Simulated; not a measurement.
# Ga(NH3)H3 (GaNH6): a few steps of dynamics

What does Ga(NH3)H3 (GaNH6) do in its first 8 fs with a Langevin thermostat, with the temperature set to 500 K?

Program: an electronic-structure code, Gaussian basis. Level of theory: BLYP/def2-SVP. These are calculated values, not measurements.

### 1 The geometry

An earlier PBE0-D4 in a triple-zeta def2 set relaxation fixed the geometry.

8 atoms, charge 0, spin multiplicity 1.

Atoms are counted from 1 here; the program's logs count them from 0.

Bond lengths: Ga1–N2 2.151 Å, Ga1–H6 1.582 Å, Ga1–H7 1.582 Å, Ga1–H8 1.582 Å, N2–H3 1.013 Å, N2–H4 1.013 Å, N2–H5 1.013 Å. Angles: N2–Ga1–H6 98.3°, N2–Ga1–H7 98.3°, N2–Ga1–H8 98.3°, H6–Ga1–H7 118.0°, H6–Ga1–H8 118.0°, H7–Ga1–H8 118.0°, Ga1–N2–H3 110.7°, Ga1–N2–H4 110.7°, Ga1–N2–H5 110.7°, H3–N2–H4 108.2°, H3–N2–H5 108.2°, H4–N2–H5 108.2°.

### 2 Dynamics

Contents of in.yaml:

```yaml
crystal:
  periodic: [false, false, false]
  atoms:
    - {symbol: Ga, position_ang: [-0.002336, 0.004122, -1.124350]}
    - {symbol: N, position_ang: [0.002138, -0.003742, 1.026999]}
    - {symbol: H, position_ang: [-0.944836, 0.021548, 1.387007]}
    - {symbol: H, position_ang: [0.499802, 0.802361, 1.386909]}
    - {symbol: H, position_ang: [0.453676, -0.839124, 1.380915]}
    - {symbol: H, position_ang: [1.561974, -0.026960, -1.355914]}
    - {symbol: H, position_ang: [-0.757574, 1.376042, -1.345950]}
    - {symbol: H, position_ang: [-0.812844, -1.334257, -1.355616]}
basis:
  gaussian: {orbitals: def2-SVP}
hamiltonian: {xc: {name: BLYP}}
md: {timestep: 0.5 fs, n_steps: 15, ensemble: nvt_langevin, temperature: 500, initial_velocities: maxwell_boltzmann, friction: 0.01, seed: 927}
scf: {omitted_lower_state_checks: [starts]}
```

The run is started by

```sh
dft run in.yaml --threads 4 --pin off --events-out ev --progress --plain --max-ram 3916MiB
```

What it wrote, shortened:

```text
Functional definition: BLYP
  name "BLYP"
  cite "Becke, Phys. Rev. A 38, 3098 (1988) doi:10.1103/PhysRevA.38.3098"
  cite "Lee, Yang & Parr, Phys. Rev. B 37, 785 (1988) doi:10.1103/PhysRevB.37.785"
[...]
875 factors; their error is unknown
[...]
mean field -53958.73551122 eV, -1982.9469554929 hartree, gradient 3.4e-5 eV, S^2 0.000000; 0 other end points of the search recorded, 0 dependent functions left out
[...]
reference -53958.73583465 eV, -1982.9469673787 hartree; 22, 22 occupied and 54, 54 virtual orbitals, 875 factors
md step     0: t =     0.00 fs  T =   437.5 K  F+E_penalty+E_count = -53958.73551122 eV  E_kin = 0.452410 eV  (24 SCF iters)
[...]
md step     4: t =     2.00 fs  T =   381.7 K  F+E_penalty+E_count = -53958.70623908 eV  E_kin = 0.394705 eV  (28 SCF iters)
[...]
md step     8: t =     4.00 fs  T =   288.6 K  F+E_penalty+E_count = -53958.57741599 eV  E_kin = 0.298436 eV  (28 SCF iters)
[...]
md step    12: t =     6.00 fs  T =   245.7 K  F+E_penalty+E_count = -53958.51331087 eV  E_kin = 0.254106 eV  (28 SCF iters)
[...]
md step    14: t =     7.00 fs  T =   269.2 K  F+E_penalty+E_count = -53958.52243885 eV  E_kin = 0.278425 eV  (29 SCF iters)
[...]
md step    15: t =     7.50 fs  T =   281.0 K  F+E_penalty+E_count = -53958.53005030 eV  E_kin = 0.290561 eV  (12 SCF iters)
Total energy: -53958.53038112 eV, -1982.9394171007 hartree
Atom 0 at    -0.006083    -0.003897    -1.128510 Å, force    -0.388239    -1.290992    -0.883278 eV/Å
Atom 1 at    -0.011279     0.018298     1.046368 Å, force     1.028913     0.001171     0.784535 eV/Å
Atom 2 at    -0.861702     0.169689     1.587100 Å, force    -0.751018     0.360857    -0.076074 eV/Å
Atom 3 at     0.631911     0.788616     1.330018 Å, force    -0.283085    -0.168581    -0.122949 eV/Å
Atom 4 at     0.383608    -0.807435     1.543614 Å, force     0.096434     0.003806    -0.596978 eV/Å
Atom 5 at     1.558571    -0.187996    -1.422798 Å, force     0.031397     0.037109     0.254760 eV/Å
Atom 6 at    -0.572177     1.422362    -1.573553 Å, force    -0.165662    -0.087237     0.288979 eV/Å
Atom 7 at    -0.860205    -1.471606    -1.451589 Å, force     0.431259     1.143867     0.351006 eV/Å
Dipole moment:     0.016095     0.124695     1.239757 e Å
Checks for a lower state left out: starts
```

Run time: 7.5 s. Hardware: 4 threads of AMD EPYC 7B13, shared host.

### 3 Frames and traces

Step by step, with energies from the first frame:

```
time (fs)  T (K)  potential (meV)  Ga1–H8 (Å)
      0.0    438              0.0       1.582
      0.5    430             -4.2       1.602
      1.0    428             -0.9       1.622
      1.5    395             10.3       1.641
      2.0    382             29.3       1.659
      2.5    345             55.3       1.675
      3.0    331             86.9       1.689
      3.5    337            123.0       1.702
      4.0    289            158.1       1.715
      4.5    268            186.9       1.726
      5.0    256            207.4       1.734
      5.5    243            218.7       1.739
      6.0    246            222.2       1.741
      6.5    249            219.5       1.740
      7.0    269            213.1       1.736
      7.5    281            205.5       1.729
```

Positions (Å) and forces (eV/Å) at 7.5 fs:

```xyz
8

Ga   -0.006   -0.004   -1.129   -0.388   -1.291   -0.883
N    -0.011    0.018    1.046    1.029    0.001    0.785
H    -0.862    0.170    1.587   -0.751    0.361   -0.076
H     0.632    0.789    1.330   -0.283   -0.169   -0.123
H     0.384   -0.807    1.544    0.096    0.004   -0.597
H     1.559   -0.188   -1.423    0.031    0.037    0.255
H    -0.572    1.422   -1.574   -0.166   -0.087    0.289
H    -0.860   -1.472   -1.452    0.431    1.144    0.351
```

### 4 Outcome

```
                         quantity                          value
                           length             15 steps of 0.5 fs
temperature, first and last frame                     438, 281 K
         temperature, second half  mean 262 K, from 243 to 289 K
           swing of the potential                        226 meV
                  range of Ga1–H8               1.582 to 1.741 Å
```

In words: The temperature starts at 438 K and ranges from 243 to 438 K; in so small a system it swings widely. The first value differs from the one set because the log counts other degrees of freedom than the draw of velocities did. Ga1–H8 swings most, by 0.16 Å; no bond breaks. A run of 8 fs gives no averages.
